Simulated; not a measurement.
**NaGe+ (triplet): wB97M-V, HSE06 over a scan of the distance Ge1–Na2, aug-cc-pVTZ**

How well do these functionals follow the top wave-function level for NaGe+ (triplet) over a scan of the distance Ge1–Na2?

Computed with an electronic-structure code, Gaussian basis. Level: aug-cc-pVTZ, all electrons in the functionals.

The runs, in order: wB97M-V, HSE06, at 2.626 Å; 2.882 Å; 3.212 Å; 3.504 Å; 3.956 Å; 4.358 Å; 5.112 Å; 5.963 Å; 7.110 Å; 8.521 Å; 10.946 Å.

53 further runs of the same task are left out: 29 for a known fault of the program, 18 that didn't finish, 6 set aside as unsound or not needed.

## 1. What is computed

The geometry derives from a PBE0/def2-TZVP stationary point (not a proven minimum). One bond is set to the value named and the two fragments are kept rigid. No spin-orbit coupling is included. The filled d shell of Ge may be among the frozen orbitals whatever the setting's name suggests; the logs give the count.

2 atoms, charge 1, spin multiplicity 3.

Atoms are counted from 1 here; the program's logs count them from 0.

No contacts short enough for the rule that draws bonds.

No dispersion term is added; wB97M-V holds VV10 nonlocal correlation. HSE06 is the plane-wave form.

The geometry shown and the zero of energy belong to the point 3.212 Å. The yardstick, FCI, and other wave-function levels (R restricted, U unrestricted, valence and pair active spaces) come from earlier runs.

## 2. wB97M-V, 2.626 Å

The input, in.yaml:

```yaml
crystal:
  periodic: [false, false, false]
  atoms:
    - {symbol: Ge, position_ang: [0.000000, 0.000000, 0.000000]}
    - {symbol: Na, position_ang: [0.000000, 0.000000, 2.626000]}
basis:
  gaussian: {orbitals: aug-cc-pVTZ}
total_charge: 1
magnetization: {spin_polarized: true, initial_magnetization: 2}
hamiltonian: {xc: {name: wB97M-V}}
output: {orbitals: {seedname: orbitals}}
```

Started as:

```
> dft run in.yaml --threads 1 --pin off --events-out ev --progress --plain --max-ram 2393MiB
```

What it wrote (excerpt; [...] marks lines left out):

```text
Functional definition: wB97M-V
  name "wB97M-V"
  cite "Mardirossian & Head-Gordon, J. Chem. Phys. 144, 214110 (2016) doi:10.1063/1.4952647"
  cite "Becke, J. Chem. Phys. 107, 8554 (1997) doi:10.1063/1.475007"
  cite "Vydrov & Van Voorhis, J. Chem. Phys. 133, 244103 (2010) doi:10.1063/1.3521275"
  # Of w^i u^j: cxij and so on, Table III.
[...]
  gx(w, u) = 1 - cx + cx01*u + cx10*w
  gss(w, u) = css00 + css04*u^4 + css10*w + css20*w^2 + css43*w^4*u^3
  gos(w, u) = cos00 + cos10*w + (cos20 + cos21*u)*w^2 + (cos60 + cos61*u)*w^6
[...]
      + integral(e_c_pw_mod_opposite_spin*gos(b97_w_opposite, b97_u_opposite)) + vv10(b, c)
787 factors; their error is unknown
252 factors; integrals over basis functions are off by at most 6.6e-5 eV
[...]
mean field -60924.39454996 eV, -2238.9302036733 hartree, gradient 2.8e-6 eV, S^2 2.002444; 1 other end points of the search recorded, 0 dependent functions left out
reference -60924.39459256 eV, -2238.9302052387 hartree; 22, 20 occupied and 87, 89 virtual orbitals, 787 factors
Total energy: -60924.39459256 eV, -2238.9302052387 hartree
```

Run time: 56 s. Hardware: 1 thread of Arm Neoverse V1, shared host; peak memory 0.55 GiB.

From the report: ⟨S²⟩ of the determinant 2.002 (pure triplet: 2.00).

## 3. wB97M-V, 2.882 Å

in.yaml, as its differences from that of step 2:

```diff
@@ -4,3 +4,3 @@
     - {symbol: Ge, position_ang: [0.000000, 0.000000, 0.000000]}
-    - {symbol: Na, position_ang: [0.000000, 0.000000, 2.626000]}
+    - {symbol: Na, position_ang: [0.000000, 0.000000, 2.882000]}
 basis:
```

Same command.

What it wrote (excerpt; [...] marks lines left out):

```text
Functional definition: wB97M-V
  name "wB97M-V"
  cite "Mardirossian & Head-Gordon, J. Chem. Phys. 144, 214110 (2016) doi:10.1063/1.4952647"
  cite "Becke, J. Chem. Phys. 107, 8554 (1997) doi:10.1063/1.475007"
  cite "Vydrov & Van Voorhis, J. Chem. Phys. 133, 244103 (2010) doi:10.1063/1.3521275"
  # Of w^i u^j: cxij and so on, Table III.
[...]
  gx(w, u) = 1 - cx + cx01*u + cx10*w
  gss(w, u) = css00 + css04*u^4 + css10*w + css20*w^2 + css43*w^4*u^3
  gos(w, u) = cos00 + cos10*w + (cos20 + cos21*u)*w^2 + (cos60 + cos61*u)*w^6
[...]
      + integral(e_c_pw_mod_opposite_spin*gos(b97_w_opposite, b97_u_opposite)) + vv10(b, c)
787 factors; their error is unknown
252 factors; integrals over basis functions are off by at most 7.4e-5 eV
[...]
mean field -60924.60542223 eV, -2238.9379530860 hartree, gradient 2.7e-5 eV, S^2 2.002498; 1 other end points of the search recorded, 0 dependent functions left out
reference -60924.60546569 eV, -2238.9379546835 hartree; 22, 20 occupied and 87, 89 virtual orbitals, 787 factors
Total energy: -60924.60546569 eV, -2238.9379546835 hartree
```

Run time: 54 s. Hardware: 1 thread of Arm Neoverse V1, shared host; peak memory 0.55 GiB.

From the report: ⟨S²⟩ of the determinant 2.002 (pure triplet: 2.00).

## 4. wB97M-V, 3.212 Å

The input, in.yaml:

```yaml
crystal:
  periodic: [false, false, false]
  atoms:
    - {symbol: Ge, position_ang: [0.000000, 0.000000, 0.000000]}
    - {symbol: Na, position_ang: [0.000000, 0.000000, 3.211600]}
basis:
  gaussian: {orbitals: aug-cc-pVTZ}
total_charge: 1
magnetization: {spin_polarized: true, initial_magnetization: 2}
hamiltonian: {xc: {name: wB97M-V}}
output: {forces: true, orbitals: {seedname: orbitals}}
```

Launched as before.

What it wrote (excerpt; [...] marks lines left out):

```text
Functional definition: wB97M-V
  name "wB97M-V"
  cite "Mardirossian & Head-Gordon, J. Chem. Phys. 144, 214110 (2016) doi:10.1063/1.4952647"
  cite "Becke, J. Chem. Phys. 107, 8554 (1997) doi:10.1063/1.475007"
  cite "Vydrov & Van Voorhis, J. Chem. Phys. 133, 244103 (2010) doi:10.1063/1.3521275"
  # Of w^i u^j: cxij and so on, Table III.
[...]
  gx(w, u) = 1 - cx + cx01*u + cx10*w
  gss(w, u) = css00 + css04*u^4 + css10*w + css20*w^2 + css43*w^4*u^3
  gos(w, u) = cos00 + cos10*w + (cos20 + cos21*u)*w^2 + (cos60 + cos61*u)*w^6
[...]
      + integral(e_c_pw_mod_opposite_spin*gos(b97_w_opposite, b97_u_opposite)) + vv10(b, c)
787 factors; their error is unknown
252 factors; integrals over basis functions are off by at most 8.3e-5 eV
[...]
mean field -60924.66718825 eV, -2238.9402229456 hartree, gradient 1.7e-5 eV, S^2 2.002573; 1 other end points of the search recorded, 0 dependent functions left out
[...]
reference -60924.66723440 eV, -2238.9402246414 hartree; 22, 20 occupied and 87, 89 virtual orbitals, 787 factors
Total energy: -60924.66723440 eV, -2238.9402246414 hartree
Atom 0 at     0.000000     0.000000     0.000000 Å, force    -0.000000     0.000000     0.010538 eV/Å
Atom 1 at     0.000000     0.000000     3.211600 Å, force     0.000000     0.000000    -0.010538 eV/Å
Dipole moment:     0.000000    -0.000000     1.764560 e Å
```

It took 57 s on 1 thread of Arm Neoverse V1, shared host; peak memory 0.55 GiB.

From the report: ⟨S²⟩ of the determinant 2.003 (pure triplet: 2.00).

## 5. wB97M-V, 3.504 Å

The input, in.yaml:

```yaml
crystal:
  periodic: [false, false, false]
  atoms:
    - {symbol: Ge, position_ang: [0.000000, 0.000000, 0.000000]}
    - {symbol: Na, position_ang: [0.000000, 0.000000, 3.504000]}
basis:
  gaussian: {orbitals: aug-cc-pVTZ}
total_charge: 1
magnetization: {spin_polarized: true, initial_magnetization: 2}
hamiltonian: {xc: {name: wB97M-V}}
output: {orbitals: {seedname: orbitals}}
```

Same command.

What it wrote (excerpt; [...] marks lines left out):

```text
Functional definition: wB97M-V
  name "wB97M-V"
  cite "Mardirossian & Head-Gordon, J. Chem. Phys. 144, 214110 (2016) doi:10.1063/1.4952647"
  cite "Becke, J. Chem. Phys. 107, 8554 (1997) doi:10.1063/1.475007"
  cite "Vydrov & Van Voorhis, J. Chem. Phys. 133, 244103 (2010) doi:10.1063/1.3521275"
  # Of w^i u^j: cxij and so on, Table III.
[...]
  gx(w, u) = 1 - cx + cx01*u + cx10*w
  gss(w, u) = css00 + css04*u^4 + css10*w + css20*w^2 + css43*w^4*u^3
  gos(w, u) = cos00 + cos10*w + (cos20 + cos21*u)*w^2 + (cos60 + cos61*u)*w^6
[...]
      + integral(e_c_pw_mod_opposite_spin*gos(b97_w_opposite, b97_u_opposite)) + vv10(b, c)
787 factors; their error is unknown
252 factors; integrals over basis functions are off by at most 8.6e-5 eV
[...]
mean field -60924.63682937 eV, -2238.9391072772 hartree, gradient 2.1e-5 eV, S^2 2.002639; 1 other end points of the search recorded, 0 dependent functions left out
reference -60924.63687885 eV, -2238.9391090957 hartree; 22, 20 occupied and 87, 89 virtual orbitals, 787 factors
Total energy: -60924.63687885 eV, -2238.9391090957 hartree
```

It took 51 s on 1 thread of Arm Neoverse V1, shared host; peak memory 0.54 GiB.

From the report: ⟨S²⟩ of the determinant 2.003 (pure triplet: 2.00).

From 3.212 Å: +0.030 eV.

## 6. wB97M-V, 3.956 Å

in.yaml, as its differences from that of step 5:

```diff
@@ -4,3 +4,3 @@
     - {symbol: Ge, position_ang: [0.000000, 0.000000, 0.000000]}
-    - {symbol: Na, position_ang: [0.000000, 0.000000, 3.504000]}
+    - {symbol: Na, position_ang: [0.000000, 0.000000, 3.956000]}
 basis:
```

Same command.

What it wrote (excerpt; [...] marks lines left out):

```text
Functional definition: wB97M-V
  name "wB97M-V"
  cite "Mardirossian & Head-Gordon, J. Chem. Phys. 144, 214110 (2016) doi:10.1063/1.4952647"
  cite "Becke, J. Chem. Phys. 107, 8554 (1997) doi:10.1063/1.475007"
  cite "Vydrov & Van Voorhis, J. Chem. Phys. 133, 244103 (2010) doi:10.1063/1.3521275"
  # Of w^i u^j: cxij and so on, Table III.
[...]
  gx(w, u) = 1 - cx + cx01*u + cx10*w
  gss(w, u) = css00 + css04*u^4 + css10*w + css20*w^2 + css43*w^4*u^3
  gos(w, u) = cos00 + cos10*w + (cos20 + cos21*u)*w^2 + (cos60 + cos61*u)*w^6
[...]
      + integral(e_c_pw_mod_opposite_spin*gos(b97_w_opposite, b97_u_opposite)) + vv10(b, c)
787 factors; their error is unknown
252 factors; integrals over basis functions are off by at most 9.0e-5 eV
[...]
mean field -60924.53967905 eV, -2238.9355370689 hartree, gradient 2.6e-5 eV, S^2 2.002734; 1 other end points of the search recorded, 0 dependent functions left out
reference -60924.53973434 eV, -2238.9355391009 hartree; 22, 20 occupied and 87, 89 virtual orbitals, 787 factors
Total energy: -60924.53973434 eV, -2238.9355391009 hartree
```

It took 52 s on 1 thread of Arm Neoverse V1, shared host; peak memory 0.54 GiB.

From the report: ⟨S²⟩ of the determinant 2.003 (pure triplet: 2.00).

From 3.212 Å: +0.128 eV.

## 7. wB97M-V, 4.358 Å

The input, in.yaml:

```yaml
crystal:
  periodic: [false, false, false]
  atoms:
    - {symbol: Ge, position_ang: [0.000000, 0.000000, 0.000000]}
    - {symbol: Na, position_ang: [0.000000, 0.000000, 4.358000]}
basis:
  gaussian: {orbitals: aug-cc-pVTZ}
total_charge: 1
magnetization: {spin_polarized: true, initial_magnetization: 2}
hamiltonian: {xc: {name: wB97M-V}}
output: {forces: true, orbitals: {seedname: orbitals}}
```

Launched as before.

What it wrote (excerpt; [...] marks lines left out):

```text
Functional definition: wB97M-V
  name "wB97M-V"
  cite "Mardirossian & Head-Gordon, J. Chem. Phys. 144, 214110 (2016) doi:10.1063/1.4952647"
  cite "Becke, J. Chem. Phys. 107, 8554 (1997) doi:10.1063/1.475007"
  cite "Vydrov & Van Voorhis, J. Chem. Phys. 133, 244103 (2010) doi:10.1063/1.3521275"
  # Of w^i u^j: cxij and so on, Table III.
[...]
  gx(w, u) = 1 - cx + cx01*u + cx10*w
  gss(w, u) = css00 + css04*u^4 + css10*w + css20*w^2 + css43*w^4*u^3
  gos(w, u) = cos00 + cos10*w + (cos20 + cos21*u)*w^2 + (cos60 + cos61*u)*w^6
[...]
      + integral(e_c_pw_mod_opposite_spin*gos(b97_w_opposite, b97_u_opposite)) + vv10(b, c)
787 factors; their error is unknown
253 factors; integrals over basis functions are off by at most 9.2e-5 eV
[...]
mean field -60924.44815715 eV, -2238.9321737012 hartree, gradient 1.6e-5 eV, S^2 2.002800; 1 other end points of the search recorded, 0 dependent functions left out
[...]
reference -60924.44821705 eV, -2238.9321759024 hartree; 22, 20 occupied and 87, 89 virtual orbitals, 787 factors
Total energy: -60924.44821705 eV, -2238.9321759024 hartree
Atom 0 at     0.000000     0.000000     0.000000 Å, force    -0.000000     0.000000     0.214998 eV/Å
Atom 1 at     0.000000     0.000000     4.358000 Å, force     0.000000    -0.000000    -0.214998 eV/Å
Dipole moment:    -0.000000    -0.000000     2.699118 e Å
```

Wall time 64 s (1 thread of Arm Neoverse V1, shared host); peak memory 0.54 GiB.

From the report: ⟨S²⟩ of the determinant 2.003 (pure triplet: 2.00).

From 3.212 Å: +0.219 eV.

## 8. wB97M-V, 5.112 Å

in.yaml, as its differences from that of step 7:

```diff
@@ -4,3 +4,3 @@
     - {symbol: Ge, position_ang: [0.000000, 0.000000, 0.000000]}
-    - {symbol: Na, position_ang: [0.000000, 0.000000, 4.358000]}
+    - {symbol: Na, position_ang: [0.000000, 0.000000, 5.112000]}
 basis:
```

Same command.

What it wrote (excerpt; [...] marks lines left out):

```text
Functional definition: wB97M-V
  name "wB97M-V"
  cite "Mardirossian & Head-Gordon, J. Chem. Phys. 144, 214110 (2016) doi:10.1063/1.4952647"
  cite "Becke, J. Chem. Phys. 107, 8554 (1997) doi:10.1063/1.475007"
  cite "Vydrov & Van Voorhis, J. Chem. Phys. 133, 244103 (2010) doi:10.1063/1.3521275"
  # Of w^i u^j: cxij and so on, Table III.
[...]
  gx(w, u) = 1 - cx + cx01*u + cx10*w
  gss(w, u) = css00 + css04*u^4 + css10*w + css20*w^2 + css43*w^4*u^3
  gos(w, u) = cos00 + cos10*w + (cos20 + cos21*u)*w^2 + (cos60 + cos61*u)*w^6
[...]
      + integral(e_c_pw_mod_opposite_spin*gos(b97_w_opposite, b97_u_opposite)) + vv10(b, c)
787 factors; their error is unknown
253 factors; integrals over basis functions are off by at most 9.5e-5 eV
[...]
mean field -60924.31509615 eV, -2238.9272837997 hartree, gradient 1.1e-5 eV, S^2 2.002831; 1 other end points of the search recorded, 0 dependent functions left out
[...]
reference -60924.31516194 eV, -2238.9272862175 hartree; 22, 20 occupied and 87, 89 virtual orbitals, 787 factors
Total energy: -60924.31516194 eV, -2238.9272862175 hartree
Atom 0 at     0.000000     0.000000     0.000000 Å, force    -0.000000    -0.000000     0.136042 eV/Å
Atom 1 at     0.000000     0.000000     5.112000 Å, force    -0.000000    -0.000000    -0.136042 eV/Å
Dipole moment:     0.000000    -0.000000     3.389757 e Å
```

Run time: 61 s. Hardware: 1 thread of Arm Neoverse V1, shared host; peak memory 0.54 GiB.

From the report: ⟨S²⟩ of the determinant 2.003 (pure triplet: 2.00).

From 3.212 Å: +0.352 eV.

## 9. wB97M-V, 5.963 Å

The input, in.yaml:

```yaml
crystal:
  periodic: [false, false, false]
  atoms:
    - {symbol: Ge, position_ang: [0.000000, 0.000000, 0.000000]}
    - {symbol: Na, position_ang: [0.000000, 0.000000, 5.963000]}
basis:
  gaussian: {orbitals: aug-cc-pVTZ}
total_charge: 1
magnetization: {spin_polarized: true, initial_magnetization: 2}
hamiltonian: {xc: {name: wB97M-V}}
output: {orbitals: {seedname: orbitals}}
```

Launched as before.

What it wrote (excerpt; [...] marks lines left out):

```text
Functional definition: wB97M-V
  name "wB97M-V"
  cite "Mardirossian & Head-Gordon, J. Chem. Phys. 144, 214110 (2016) doi:10.1063/1.4952647"
  cite "Becke, J. Chem. Phys. 107, 8554 (1997) doi:10.1063/1.475007"
  cite "Vydrov & Van Voorhis, J. Chem. Phys. 133, 244103 (2010) doi:10.1063/1.3521275"
  # Of w^i u^j: cxij and so on, Table III.
[...]
  gx(w, u) = 1 - cx + cx01*u + cx10*w
  gss(w, u) = css00 + css04*u^4 + css10*w + css20*w^2 + css43*w^4*u^3
  gos(w, u) = cos00 + cos10*w + (cos20 + cos21*u)*w^2 + (cos60 + cos61*u)*w^6
[...]
      + integral(e_c_pw_mod_opposite_spin*gos(b97_w_opposite, b97_u_opposite)) + vv10(b, c)
787 factors; their error is unknown
253 factors; integrals over basis functions are off by at most 1.2e-4 eV
[...]
mean field -60924.23193048 eV, -2238.9242275176 hartree, gradient 3.2e-6 eV, S^2 2.002766; 3 other end points of the search recorded, 0 dependent functions left out
reference -60924.23199876 eV, -2238.9242300266 hartree; 22, 20 occupied and 87, 89 virtual orbitals, 787 factors
Total energy: -60924.23199876 eV, -2238.9242300266 hartree
```

Wall time 55 s (1 thread of Arm Neoverse V1, shared host); peak memory 0.54 GiB.

From the report: ⟨S²⟩ of the determinant 2.003 (pure triplet: 2.00).

From 3.212 Å: +0.435 eV.

## 10. wB97M-V, 7.110 Å

in.yaml, as its differences from that of step 9:

```diff
@@ -4,3 +4,3 @@
     - {symbol: Ge, position_ang: [0.000000, 0.000000, 0.000000]}
-    - {symbol: Na, position_ang: [0.000000, 0.000000, 5.963000]}
+    - {symbol: Na, position_ang: [0.000000, 0.000000, 7.110000]}
 basis:
```

Same command.

What it wrote (excerpt; [...] marks lines left out):

```text
Functional definition: wB97M-V
  name "wB97M-V"
  cite "Mardirossian & Head-Gordon, J. Chem. Phys. 144, 214110 (2016) doi:10.1063/1.4952647"
  cite "Becke, J. Chem. Phys. 107, 8554 (1997) doi:10.1063/1.475007"
  cite "Vydrov & Van Voorhis, J. Chem. Phys. 133, 244103 (2010) doi:10.1063/1.3521275"
  # Of w^i u^j: cxij and so on, Table III.
[...]
  gx(w, u) = 1 - cx + cx01*u + cx10*w
  gss(w, u) = css00 + css04*u^4 + css10*w + css20*w^2 + css43*w^4*u^3
  gos(w, u) = cos00 + cos10*w + (cos20 + cos21*u)*w^2 + (cos60 + cos61*u)*w^6
[...]
      + integral(e_c_pw_mod_opposite_spin*gos(b97_w_opposite, b97_u_opposite)) + vv10(b, c)
787 factors; their error is unknown
253 factors; integrals over basis functions are off by at most 1.8e-4 eV
[...]
mean field -60924.18360271 eV, -2238.9224515048 hartree, gradient 3.7e-6 eV, S^2 2.002725; 3 other end points of the search recorded, 0 dependent functions left out
reference -60924.18366962 eV, -2238.9224539638 hartree; 22, 20 occupied and 87, 89 virtual orbitals, 787 factors
Total energy: -60924.18366962 eV, -2238.9224539638 hartree
```

Run time: 55 s. Hardware: 1 thread of Arm Neoverse V1, shared host; peak memory 0.53 GiB.

From the report: ⟨S²⟩ of the determinant 2.003 (pure triplet: 2.00).

From 3.212 Å: +0.484 eV.

## 11. wB97M-V, 8.521 Å

in.yaml, as its differences from that of step 10:

```diff
@@ -4,3 +4,3 @@
     - {symbol: Ge, position_ang: [0.000000, 0.000000, 0.000000]}
-    - {symbol: Na, position_ang: [0.000000, 0.000000, 7.110000]}
+    - {symbol: Na, position_ang: [0.000000, 0.000000, 8.521000]}
 basis:
```

Launched as before.

What it wrote (excerpt; [...] marks lines left out):

```text
Functional definition: wB97M-V
  name "wB97M-V"
  cite "Mardirossian & Head-Gordon, J. Chem. Phys. 144, 214110 (2016) doi:10.1063/1.4952647"
  cite "Becke, J. Chem. Phys. 107, 8554 (1997) doi:10.1063/1.475007"
  cite "Vydrov & Van Voorhis, J. Chem. Phys. 133, 244103 (2010) doi:10.1063/1.3521275"
  # Of w^i u^j: cxij and so on, Table III.
[...]
  gx(w, u) = 1 - cx + cx01*u + cx10*w
  gss(w, u) = css00 + css04*u^4 + css10*w + css20*w^2 + css43*w^4*u^3
  gos(w, u) = cos00 + cos10*w + (cos20 + cos21*u)*w^2 + (cos60 + cos61*u)*w^6
[...]
      + integral(e_c_pw_mod_opposite_spin*gos(b97_w_opposite, b97_u_opposite)) + vv10(b, c)
787 factors; their error is unknown
253 factors; integrals over basis functions are off by at most 2.1e-4 eV
[...]
mean field -60924.16096303 eV, -2238.9216195117 hartree, gradient 7.1e-6 eV, S^2 2.002716; 1 other end points of the search recorded, 0 dependent functions left out
reference -60924.16102970 eV, -2238.9216219620 hartree; 22, 20 occupied and 87, 89 virtual orbitals, 787 factors
Total energy: -60924.16102970 eV, -2238.9216219620 hartree
```

Wall time 51 s (1 thread of Arm Neoverse V1, shared host); peak memory 0.53 GiB.

From the report: ⟨S²⟩ of the determinant 2.003 (pure triplet: 2.00).

From 3.212 Å: +0.506 eV.

## 12. wB97M-V, 10.946 Å

in.yaml, as its differences from that of step 11:

```diff
@@ -4,3 +4,3 @@
     - {symbol: Ge, position_ang: [0.000000, 0.000000, 0.000000]}
-    - {symbol: Na, position_ang: [0.000000, 0.000000, 8.521000]}
+    - {symbol: Na, position_ang: [0.000000, 0.000000, 10.946000]}
 basis:
```

Same command.

What it wrote (excerpt; [...] marks lines left out):

```text
Functional definition: wB97M-V
  name "wB97M-V"
  cite "Mardirossian & Head-Gordon, J. Chem. Phys. 144, 214110 (2016) doi:10.1063/1.4952647"
  cite "Becke, J. Chem. Phys. 107, 8554 (1997) doi:10.1063/1.475007"
  cite "Vydrov & Van Voorhis, J. Chem. Phys. 133, 244103 (2010) doi:10.1063/1.3521275"
  # Of w^i u^j: cxij and so on, Table III.
[...]
  gx(w, u) = 1 - cx + cx01*u + cx10*w
  gss(w, u) = css00 + css04*u^4 + css10*w + css20*w^2 + css43*w^4*u^3
  gos(w, u) = cos00 + cos10*w + (cos20 + cos21*u)*w^2 + (cos60 + cos61*u)*w^6
[...]
      + integral(e_c_pw_mod_opposite_spin*gos(b97_w_opposite, b97_u_opposite)) + vv10(b, c)
787 factors; their error is unknown
253 factors; integrals over basis functions are off by at most 1.5e-4 eV
[...]
mean field -60924.14768550 eV, -2238.9211315716 hartree, gradient 5.9e-6 eV, S^2 2.002715; 1 other end points of the search recorded, 0 dependent functions left out
reference -60924.14774428 eV, -2238.9211337317 hartree; 22, 20 occupied and 87, 89 virtual orbitals, 787 factors
Total energy: -60924.14774428 eV, -2238.9211337317 hartree
```

Run time: 45 s. Hardware: 1 thread of Arm Neoverse V1, shared host; peak memory 0.52 GiB.

From the report: ⟨S²⟩ of the determinant 2.003 (pure triplet: 2.00).

From 3.212 Å: +0.519 eV.

## 13. HSE06, 2.626 Å

The input, in.yaml:

```yaml
crystal:
  periodic: [false, false, false]
  atoms:
    - {symbol: Ge, position_ang: [0.000000, 0.000000, 0.000000]}
    - {symbol: Na, position_ang: [0.000000, 0.000000, 2.626000]}
basis:
  gaussian: {orbitals: aug-cc-pVTZ}
total_charge: 1
magnetization: {spin_polarized: true, initial_magnetization: 2}
hamiltonian: {xc: {name: HSE06}}
```

Launched as before.

What it wrote (excerpt; [...] marks lines left out):

```text
Functional definition: HSE06
  name "HSE06"
  cite "Heyd, Scuseria & Ernzerhof, J. Chem. Phys. 118, 8207 (2003) doi:10.1063/1.1564060"
  cite "Krukau, Vydrov, Izmaylov & Scuseria, J. Chem. Phys. 125, 224106 (2006) doi:10.1063/1.2404663"
  cite "Heyd & Scuseria, J. Chem. Phys. 120, 7274 (2004) doi:10.1063/1.1668634"
  cite "Ernzerhof & Perdew, J. Chem. Phys. 109, 3313 (1998) doi:10.1063/1.476928"
  cite "Perdew, Burke & Ernzerhof, Phys. Rev. Lett. 77, 3865 (1996) doi:10.1103/PhysRevLett.77.3865"
  parent pbe
[...]
  # The whole range is PBE's own exchange, as in plane waves. The composition of these papers is wPBEh.
[...]
816 factors; their error is unknown
72 factors; integrals over basis functions are off by at most 3.8e-5 eV
[...]
mean field -60917.82496843 eV, -2238.6887760051 hartree, gradient 2.0e-5 eV, S^2 2.003271; 2 other end points of the search recorded, 0 dependent functions left out
reference -60917.82501234 eV, -2238.6887776187 hartree; 22, 20 occupied and 87, 89 virtual orbitals, 816 factors
Total energy: -60917.82501234 eV, -2238.6887776187 hartree
```

It took 11 s on 1 thread of Arm Neoverse V1, shared host.

From the report: ⟨S²⟩ of the determinant 2.003 (pure triplet: 2.00).

[end of part 1 of 2]
